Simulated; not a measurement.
# InSb3: freezing in a mode, part 2 of 2

The task, for InSb3: trace the energy along mode 1.

DFT PBE+D3(BJ), scalar-relativistic, plane waves, PAW. The steps go on from the part before.

## Step 8: Point x = 0.100 Å

Contents of input.yaml:

```yaml
crystal:
  lattice:
    - [-4.7333130259, 0.0, 0.0]
    - [0.0, 4.7333130259, 4.7333130259]
    - [0.0, 4.7333130259, -4.7333130259]
  atoms:
    - { symbol: In, position: [1.0, 0.0, 0.0] }
    - { symbol: In, position: [1.0, 0.5, 0.5] }
    - { symbol: Sb, position: [0.5, 0.2605634256, 0.7605634256] }
    - { symbol: Sb, position: [0.5, 0.7394365744, 0.2394365744] }
    - { symbol: Sb, position: [0.0, 0.5, 0.0] }
    - { symbol: Sb, position: [0.0, 0.0, 0.5] }
    - { symbol: Sb, position: [0.5, 0.7605634256, 0.7394365744] }
    - { symbol: Sb, position: [0.5, 0.2394365744, 0.2605634256] }
basis:
  ecutwfc: 420
kpoints:
  mp_grid: { grid: [10, 8, 8] }
hamiltonian:
  xc: pbe
  dispersion: d3bj
scf:
  occupations: { method: gaussian, width: 0.15 }
output:
  forces: true
  stress: true
  eigenvalues: true
```

Command:

```
$ dft run input.yaml --threads 2 --pin off --max-ram 5120MiB --backend cpu --events-out ev --progress --plain --runs-dir out
```

The log of the run, shortened:

```text
[...]
SCF converged after 7 iterations
Free energy (F): -50104.905937 eV
[...]
E sigma→0 (E₀):  -50104.886306 eV
Entropy (-TS):   -0.039263 eV (-4.908 meV/atom)
Fermi energy:    11.470962 eV
[...]
--- Forces (eV/Å), atoms counted from 1 ---
  atom   1  In     0.00000000    -0.00000000     0.00000000
  atom   2  In     0.00000000     0.00000000     0.00000000
  atom   3  Sb    -0.00000000     0.00746619     0.00000000
  atom   4  Sb     0.00000000    -0.00746619    -0.00000000
  atom   5  Sb     0.00000000     0.00000000     0.00000000
  atom   6  Sb     0.00000000    -0.00000000     0.00000000
  atom   7  Sb     0.00000000     0.00000000     0.00746619
  atom   8  Sb     0.00000000    -0.00000000    -0.00746619
[...]
--- Stress (GPa, compression-positive) ---
        0.368475      -0.000000      -0.000000
       -0.000000      -0.057876       0.000000
        0.000000       0.000000      -0.057876
  P = ⅓ Tr σ = 0.0842 GPa (0.842 kbar)
--- Band table (eV; the first three rows and the last of 90) ---
[...]
```

Wall time 31 s (2 threads of Intel Xeon at 2.70GHz, shared host); peak memory 1.1 GiB.

## Step 9: A run with other settings

input.yaml, as its differences from that of step 8:

```diff
@@ -23,5 +23,7 @@
   occupations: { method: gaussian, width: 0.15 }
+  max_iter: 100
 output:
   forces: true
+  eigenvalues: true
   stress: true
-  eigenvalues: true
+total_charge: 6
```

Command:

```
$ dft run input.yaml --threads 2 --pin off --max-ram 5120MiB --backend cpu --events-out ev --progress --plain --runs-dir out
```

The log of the run, shortened:

```text
Warning: RAYON_NUM_THREADS=2 ignored (pool sized by the plan → 2); use --threads N
[...]
Pseudopotentials: kind: paw
Pseudopotential: In, paw, valence charge 13, recommended cutoff 420 eV (normal), In.paw
Pseudopotential: Sb, paw, valence charge 15, recommended cutoff 420 eV (normal), Sb.paw
Functional definition: PBE
[...]
Crystal: 8 atoms, lattice volume = 212.093 Å³
Basis set: ecut = 420 eV, 4199 PW (Γ), exchange–correlation on 64×90×90 points (8 copies of the dense FFT grid, shifted against one another)
Bands: 66, of which v1, the nominal top of the filled ones, is band 55 counted from 1 (54 counted from 0)
Symmetry: 16 space group operations
Space group: P4/mbm (ITA 127), of the structure as read, at distance tolerance 6.0e-5 Å
k-points: 90 of 640
[...]
SCF iter   1: F=—  HF=-50187.989106 eV  |F-HF|=—  |Δ(HF+E_count)|=         —  Δρ=1.30e-1  dr2=3.09e1  ethr=1.77e-3  ⟨swp⟩=6.4  Hψ=21834  notcnv=0
[...]
SCF converged after 9 iterations
Free energy (F): -50170.742330 eV
[...]
E sigma→0 (E₀):  -50170.715115 eV
Entropy (-TS):   -0.054429 eV (-6.804 meV/atom)
Fermi energy:    10.529842 eV
[...]
--- Forces (eV/Å), atoms counted from 1 ---
  atom   1  In     0.00000000    -0.00000000     0.00000000
  atom   2  In     0.00000000     0.00000000     0.00000000
  atom   3  Sb    -0.00000000    -0.05981007     0.00000000
  atom   4  Sb     0.00000000     0.05981007    -0.00000000
  atom   5  Sb    -0.00000000     0.00000000     0.00000000
  atom   6  Sb     0.00000000     0.00000000     0.00000000
  atom   7  Sb     0.00000000     0.00000000    -0.05981007
  atom   8  Sb    -0.00000000    -0.00000000     0.05981007
[...]
--- Stress (GPa, compression-positive) ---
        3.813753       0.000000       0.000000
        0.000000       3.845343       0.000000
        0.000000       0.000000       3.845343
  P = ⅓ Tr σ = 3.8348 GPa (38.348 kbar)
--- Band table (eV; the first three rows and the last of 90) ---
[...]
```

Run time: 42 s. Hardware: 2 threads of Intel Xeon at 2.70GHz, shared host; peak memory 1.1 GiB.

## Step 10: Can this result be trusted?

This run ends as converged. Convergence says nothing about whether the input makes sense.

The suspect setting: total_charge is 6. With this charge the calculation describes a differently charged system.

The way back: delete total_charge (the default then holds).

```csv
run,ending,energy change,pressure (GPa),gap (eV),force (eV/Å),cycles,time
step 8,converged,-,0.1,0.00,0.01,7,31 s
altered,converged,not comparable,3.8,0.00,0.06,9,42 s
```

After a change of charge the difference of the totals has no physical meaning; the pressure goes from 0.1 to 3.8 GPa and the largest force goes from 0.01 to 0.06 eV/Å. A charged periodic cell is neutralised by a uniform background, so its energy and pressure also depend on the cell's size.

## Step 11: x = 0.350 Å

Contents of input.yaml:

```yaml
crystal:
  lattice:
    - [-4.7333130259, 0.0, 0.0]
    - [0.0, 4.7333130259, 4.7333130259]
    - [0.0, 4.7333130259, -4.7333130259]
  atoms:
    - { symbol: In, position: [1.0, 0.0, 0.0] }
    - { symbol: In, position: [1.0, 0.5, 0.5] }
    - { symbol: Sb, position: [0.5, 0.2869719896, 0.7869719896] }
    - { symbol: Sb, position: [0.5, 0.7130280104, 0.2130280104] }
    - { symbol: Sb, position: [0.0, 0.5, 0.0] }
    - { symbol: Sb, position: [0.0, 0.0, 0.5] }
    - { symbol: Sb, position: [0.5, 0.7869719896, 0.7130280104] }
    - { symbol: Sb, position: [0.5, 0.2130280104, 0.2869719896] }
basis:
  ecutwfc: 420
kpoints:
  mp_grid: { grid: [10, 8, 8] }
hamiltonian:
  xc: pbe
  dispersion: d3bj
scf:
  occupations: { method: gaussian, width: 0.15 }
output:
  forces: true
  stress: true
  eigenvalues: true
```

Command:

```
$ dft run input.yaml --threads 2 --pin off --max-ram 5120MiB --backend cpu --events-out ev --progress --plain --runs-dir out
```

The log of the run, shortened:

```text
[...]
SCF converged after 7 iterations
Free energy (F): -50104.828825 eV
[...]
E sigma→0 (E₀):  -50104.806813 eV
Entropy (-TS):   -0.044023 eV (-5.503 meV/atom)
Fermi energy:    11.448020 eV
[...]
--- Forces (eV/Å), atoms counted from 1 ---
  atom   1  In    -0.00000000     0.00000000     0.00000000
  atom   2  In     0.00000000     0.00000000    -0.00000000
  atom   3  Sb     0.00000000    -0.21164990     0.00000000
  atom   4  Sb    -0.00000000     0.21164990     0.00000000
  atom   5  Sb    -0.00000000     0.00000000     0.00000000
  atom   6  Sb    -0.00000000    -0.00000000     0.00000000
  atom   7  Sb     0.00000000     0.00000000    -0.21164990
  atom   8  Sb     0.00000000    -0.00000000     0.21164990
[...]
--- Stress (GPa, compression-positive) ---
        1.796751      -0.000000       0.000000
       -0.000000      -0.036931       0.000000
       -0.000000       0.000000      -0.036931
  P = ⅓ Tr σ = 0.5743 GPa (5.743 kbar)
--- Band table (eV; the first three rows and the last of 90) ---
[...]
```

It took 35 s on 2 threads of Intel Xeon at 2.70GHz, shared host; peak memory 1.1 GiB.

## Step 12: At x = 0.250 Å

Contents of input.yaml:

```yaml
crystal:
  lattice:
    - [-4.7333130259, 0.0, 0.0]
    - [0.0, 4.7333130259, 4.7333130259]
    - [0.0, 4.7333130259, -4.7333130259]
  atoms:
    - { symbol: In, position: [1.0, 0.0, 0.0] }
    - { symbol: In, position: [1.0, 0.5, 0.5] }
    - { symbol: Sb, position: [0.5, 0.276408564, 0.776408564] }
    - { symbol: Sb, position: [0.5, 0.723591436, 0.223591436] }
    - { symbol: Sb, position: [0.0, 0.5, 0.0] }
    - { symbol: Sb, position: [0.0, 0.0, 0.5] }
    - { symbol: Sb, position: [0.5, 0.776408564, 0.723591436] }
    - { symbol: Sb, position: [0.5, 0.223591436, 0.276408564] }
basis:
  ecutwfc: 420
kpoints:
  mp_grid: { grid: [10, 8, 8] }
hamiltonian:
  xc: pbe
  dispersion: d3bj
scf:
  occupations: { method: gaussian, width: 0.15 }
output:
  forces: true
  stress: true
  eigenvalues: true
```

Command:

```
$ dft run input.yaml --threads 2 --pin off --max-ram 5120MiB --backend cpu --events-out ev --progress --plain --runs-dir out
```

The log of the run, shortened:

```text
Warning: RAYON_NUM_THREADS=2 ignored (pool sized by the plan → 2); use --threads N
[...]
Pseudopotentials: kind: paw
Pseudopotential: In, paw, valence charge 13, recommended cutoff 420 eV (normal), In.paw
Pseudopotential: Sb, paw, valence charge 15, recommended cutoff 420 eV (normal), Sb.paw
Functional definition: PBE
[...]
Crystal: 8 atoms, lattice volume = 212.093 Å³
Basis set: ecut = 420 eV, 4199 PW (Γ), exchange–correlation on 64×90×90 points (8 copies of the dense FFT grid, shifted against one another)
Bands: 70, of which v1, the nominal top of the filled ones, is band 58 counted from 1 (57 counted from 0)
Symmetry: 16 space group operations
Space group: P4/mbm (ITA 127), of the structure as read, at distance tolerance 6.0e-5 Å
k-points: 90 of 640
[...]
SCF iter   1: F=—  HF=-50104.893196 eV  |F-HF|=—  |Δ(HF+E_count)|=         —  Δρ=1.15e-3  dr2=4.15e-3  ethr=1.77e-3  ⟨swp⟩=8.8  Hψ=25980  notcnv=0
[...]
SCF converged after 7 iterations
Free energy (F): -50104.887053 eV
[...]
E sigma→0 (E₀):  -50104.866178 eV
Entropy (-TS):   -0.041749 eV (-5.219 meV/atom)
Fermi energy:    11.461264 eV
[...]
--- Forces (eV/Å), atoms counted from 1 ---
  atom   1  In     0.00000000     0.00000000     0.00000000
  atom   2  In    -0.00000000    -0.00000000     0.00000000
  atom   3  Sb     0.00000000    -0.08778780     0.00000000
  atom   4  Sb     0.00000000     0.08778780    -0.00000000
  atom   5  Sb     0.00000000     0.00000000     0.00000000
  atom   6  Sb     0.00000000     0.00000000     0.00000000
  atom   7  Sb     0.00000000     0.00000000    -0.08778780
  atom   8  Sb     0.00000000    -0.00000000     0.08778780
[...]
--- Stress (GPa, compression-positive) ---
        1.006392      -0.000000       0.000000
       -0.000000      -0.057595       0.000000
        0.000000       0.000000      -0.057595
  P = ⅓ Tr σ = 0.2971 GPa (2.971 kbar)
--- Band table (eV; the first three rows and the last of 90) ---
[...]
```

It took 33 s on 2 threads of Intel Xeon at 2.70GHz, shared host; peak memory 1.1 GiB.

## Step 13: x = 0.150 Å

Contents of input.yaml:

```yaml
crystal:
  lattice:
    - [-4.7333130259, 0.0, 0.0]
    - [0.0, 4.7333130259, 4.7333130259]
    - [0.0, 4.7333130259, -4.7333130259]
  atoms:
    - { symbol: In, position: [1.0, 0.0, 0.0] }
    - { symbol: In, position: [1.0, 0.5, 0.5] }
    - { symbol: Sb, position: [0.5, 0.2658451384, 0.7658451384] }
    - { symbol: Sb, position: [0.5, 0.7341548616, 0.2341548616] }
    - { symbol: Sb, position: [0.0, 0.5, 0.0] }
    - { symbol: Sb, position: [0.0, 0.0, 0.5] }
    - { symbol: Sb, position: [0.5, 0.7658451384, 0.7341548616] }
    - { symbol: Sb, position: [0.5, 0.2341548616, 0.2658451384] }
basis:
  ecutwfc: 420
kpoints:
  mp_grid: { grid: [10, 8, 8] }
hamiltonian:
  xc: pbe
  dispersion: d3bj
scf:
  occupations: { method: gaussian, width: 0.15 }
output:
  forces: true
  stress: true
  eigenvalues: true
  write_density: true
  write_potential: true
  elf: true
  volumetric_format: npy
```

Command:

```
$ dft run input.yaml --threads 2 --pin off --max-ram 5120MiB --backend cpu --events-out ev --progress --plain --runs-dir out
```

The log of the run, shortened:

```text
Warning: RAYON_NUM_THREADS=2 ignored (pool sized by the plan → 2); use --threads N
[...]
Pseudopotentials: kind: paw
Pseudopotential: In, paw, valence charge 13, recommended cutoff 420 eV (normal), In.paw
Pseudopotential: Sb, paw, valence charge 15, recommended cutoff 420 eV (normal), Sb.paw
Functional definition: PBE
[...]
Crystal: 8 atoms, lattice volume = 212.093 Å³
Basis set: ecut = 420 eV, 4199 PW (Γ), exchange–correlation on 64×90×90 points (8 copies of the dense FFT grid, shifted against one another)
Bands: 70, of which v1, the nominal top of the filled ones, is band 58 counted from 1 (57 counted from 0)
Symmetry: 16 space group operations
Space group: P4/mbm (ITA 127), of the structure as read, at distance tolerance 6.0e-5 Å
k-points: 90 of 640
[...]
SCF iter   1: F=—  HF=-50104.912266 eV  |F-HF|=—  |Δ(HF+E_count)|=         —  Δρ=1.16e-3  dr2=5.18e-3  ethr=1.77e-3  ⟨swp⟩=9.0  Hψ=26064  notcnv=0  defer=2
[...]
SCF converged after 7 iterations
Free energy (F): -50104.905604 eV
[...]
E sigma→0 (E₀):  -50104.885587 eV
Entropy (-TS):   -0.040034 eV (-5.004 meV/atom)
Fermi energy:    11.470166 eV
[...]
--- Forces (eV/Å), atoms counted from 1 ---
  atom   1  In     0.00000000    -0.00000000     0.00000000
  atom   2  In     0.00000000     0.00000000     0.00000000
  atom   3  Sb    -0.00000000    -0.01280811    -0.00000000
  atom   4  Sb    -0.00000000     0.01280811     0.00000000
  atom   5  Sb     0.00000000     0.00000000     0.00000000
  atom   6  Sb     0.00000000    -0.00000000     0.00000000
  atom   7  Sb     0.00000000    -0.00000000    -0.01280811
  atom   8  Sb     0.00000000     0.00000000     0.01280811
[...]
--- Stress (GPa, compression-positive) ---
        0.523364      -0.000000       0.000000
       -0.000000      -0.059440       0.000000
       -0.000000       0.000000      -0.059440
  P = ⅓ Tr σ = 0.1348 GPa (1.348 kbar)
--- Band table (eV; the first three rows and the last of 90) ---
[...]
```

Wall time 43 s (2 threads of Intel Xeon at 2.70GHz, shared host); peak memory 1.1 GiB.

Density in a lattice plane of the grid's cell (edges 6.69 and 6.69 Å, at 0.000 of the third edge), which holds In and Sb.

Ten even steps from '0' (0.05 e/Å³) to '9' (23.08 e/Å³):
```
321000000013531000000012
100000000000100000000000
000000000000000000000000
000000000000000000000000
000000000000000000000000
000000000000000000000000
000000000000000000000000
100000000000100000000000
531000000012321000000013
961000000014541000000016
531000000012321000000013
100000000000100000000000
000000000000000000000000
000000000000000000000000
000000000000000000000000
000000000000000000000000
000000000000000000000000
100000000000100000000000
321000000013531000000012
541000000016961000000014
```
Columns run along the first of these edges and rows up along the second, over one cell in 24 and 20 even steps from the bottom left corner. Atoms in the plane (fractional): In at (0.00, 0.00), In at (0.50, 0.50), Sb at (0.50, 0.00), Sb at (0.00, 0.50).

ELF in the same plane.

Values, 12 rows by 12 columns:
```
0.12 0.28 0.23 0.23 0.44 0.31 0.11 0.32 0.48 0.25 0.24 0.28
0.24 0.24 0.18 0.12 0.30 0.44 0.43 0.48 0.37 0.14 0.18 0.23
0.29 0.25 0.14 0.08 0.12 0.23 0.29 0.25 0.14 0.08 0.12 0.23
0.43 0.48 0.37 0.14 0.18 0.23 0.24 0.24 0.18 0.12 0.30 0.44
0.11 0.32 0.48 0.25 0.24 0.28 0.12 0.28 0.23 0.23 0.44 0.31
0.00 0.11 0.43 0.29 0.24 0.12 0.00 0.12 0.24 0.29 0.43 0.11
0.11 0.31 0.44 0.23 0.23 0.28 0.12 0.28 0.24 0.25 0.48 0.32
0.43 0.44 0.30 0.12 0.18 0.24 0.24 0.23 0.18 0.14 0.37 0.48
0.29 0.23 0.12 0.08 0.14 0.25 0.29 0.23 0.12 0.08 0.14 0.25
0.24 0.23 0.18 0.14 0.37 0.48 0.43 0.44 0.30 0.12 0.18 0.24
0.12 0.28 0.24 0.25 0.48 0.32 0.11 0.31 0.44 0.23 0.23 0.28
0.00 0.12 0.24 0.29 0.43 0.11 0.00 0.11 0.43 0.29 0.24 0.12
```
Columns run along the first of these edges and rows up along the second, over one cell in 12 and 12 even steps from the bottom left corner. Atoms in the plane (fractional): In at (0.00, 0.00), In at (0.50, 0.50), Sb at (0.50, 0.00), Sb at (0.00, 0.50).

Both are smooth fields of the valence electrons: close to the nuclei they are not physical.

The highest ELF values outside the cores: 0.50 beside Sb, off the lines to its neighbours, 1.3 Å from Sb; 0.48 on the Sb–Sb line, 1.3 Å from Sb.

## Step 14: At x = 0.050 Å

Contents of input.yaml:

```yaml
crystal:
  lattice:
    - [-4.7333130259, 0.0, 0.0]
    - [0.0, 4.7333130259, 4.7333130259]
    - [0.0, 4.7333130259, -4.7333130259]
  atoms:
    - { symbol: In, position: [1.0, 0.0, 0.0] }
    - { symbol: In, position: [1.0, 0.5, 0.5] }
    - { symbol: Sb, position: [0.5, 0.2552817128, 0.7552817128] }
    - { symbol: Sb, position: [0.5, 0.7447182872, 0.2447182872] }
    - { symbol: Sb, position: [0.0, 0.5, 0.0] }
    - { symbol: Sb, position: [0.0, 0.0, 0.5] }
    - { symbol: Sb, position: [0.5, 0.7552817128, 0.7447182872] }
    - { symbol: Sb, position: [0.5, 0.2447182872, 0.2552817128] }
basis:
  ecutwfc: 420
kpoints:
  mp_grid: { grid: [10, 8, 8] }
hamiltonian:
  xc: pbe
  dispersion: d3bj
scf:
  occupations: { method: gaussian, width: 0.15 }
output:
  forces: true
  stress: true
  eigenvalues: true
```

Command:

```
$ dft run input.yaml --threads 2 --pin off --max-ram 5120MiB --backend cpu --events-out ev --progress --plain --runs-dir out
```

The log of the run, shortened:

```text
[...]
SCF converged after 7 iterations
Free energy (F): -50104.903612 eV
[...]
E sigma→0 (E₀):  -50104.883841 eV
Entropy (-TS):   -0.039542 eV (-4.943 meV/atom)
Fermi energy:    11.469589 eV
[...]
--- Forces (eV/Å), atoms counted from 1 ---
  atom   1  In     0.00000000     0.00000000    -0.00000000
  atom   2  In     0.00000000    -0.00000000     0.00000000
  atom   3  Sb     0.00000000     0.01270030     0.00000000
  atom   4  Sb     0.00000000    -0.01270030     0.00000000
  atom   5  Sb     0.00000000     0.00000000     0.00000000
  atom   6  Sb     0.00000000    -0.00000000     0.00000000
  atom   7  Sb     0.00000000    -0.00000000     0.01270030
  atom   8  Sb     0.00000000    -0.00000000    -0.01270030
[...]
--- Stress (GPa, compression-positive) ---
        0.278780      -0.000000       0.000000
       -0.000000      -0.062504       0.000000
        0.000000       0.000000      -0.062504
  P = ⅓ Tr σ = 0.0513 GPa (0.513 kbar)
--- Band table (eV; the first three rows and the last of 90) ---
[...]
```

Run time: 31 s. Hardware: 2 threads of Intel Xeon at 2.70GHz, shared host; peak memory 1.1 GiB.

## Step 15: All points together

The scan, with free energies counted from the undisturbed cell:

```csv
x (Å),ΔE (meV/cell),force along the mode (eV/Å),pressure (GPa)
-0.400,123.5,1.172,0.8
-0.200,2.0,0.178,0.2
0.000,0.0,0.000,0.0
0.050,-1.5,0.051,0.1
0.100,-3.8,0.030,0.1
0.150,-3.5,-0.051,0.1
0.250,15.1,-0.351,0.3
0.300,38.0,-0.574,0.4
0.350,73.3,-0.846,0.6
```

Not run, since symmetry makes them alike: 0.400 repeats -0.400, -0.300 repeats 0.300, 0.200 repeats -0.200, -0.100 repeats 0.100. Energy, pressure and gap are the same there.

## Step 16: Results

This closing draws on all 2 parts.

| quantity | value |
| --- | --- |
| harmonic wavenumber of the mode | 28i cm⁻¹ |
| the same from the force at an amplitude of 0.050 Å | 24i cm⁻¹ |
| lowest sampled point | 3.8 meV/cell below the start, at x = 0.100 Å |
| step 6, run with ecutwfc 550 eV, xc pbesol, scf.algorithm density_mixing (against step 5) | converged; the pressure goes from 0.4 to -2.8 GPa |
| step 9, run with total_charge 6 (against step 8) | converged, 9 SCF cycles; not a sound result |

**Reading.** As the imaginary wavenumber says, the energy falls along the mode, by 3.8 meV/cell at x = 0.100 Å, the lowest sampled point, and is higher at the next one; the true minimum lies between sampled points and is somewhat deeper. Cell and other modes are frozen, so the relaxed gain would be larger. Spin-orbit coupling is left out for Sb.
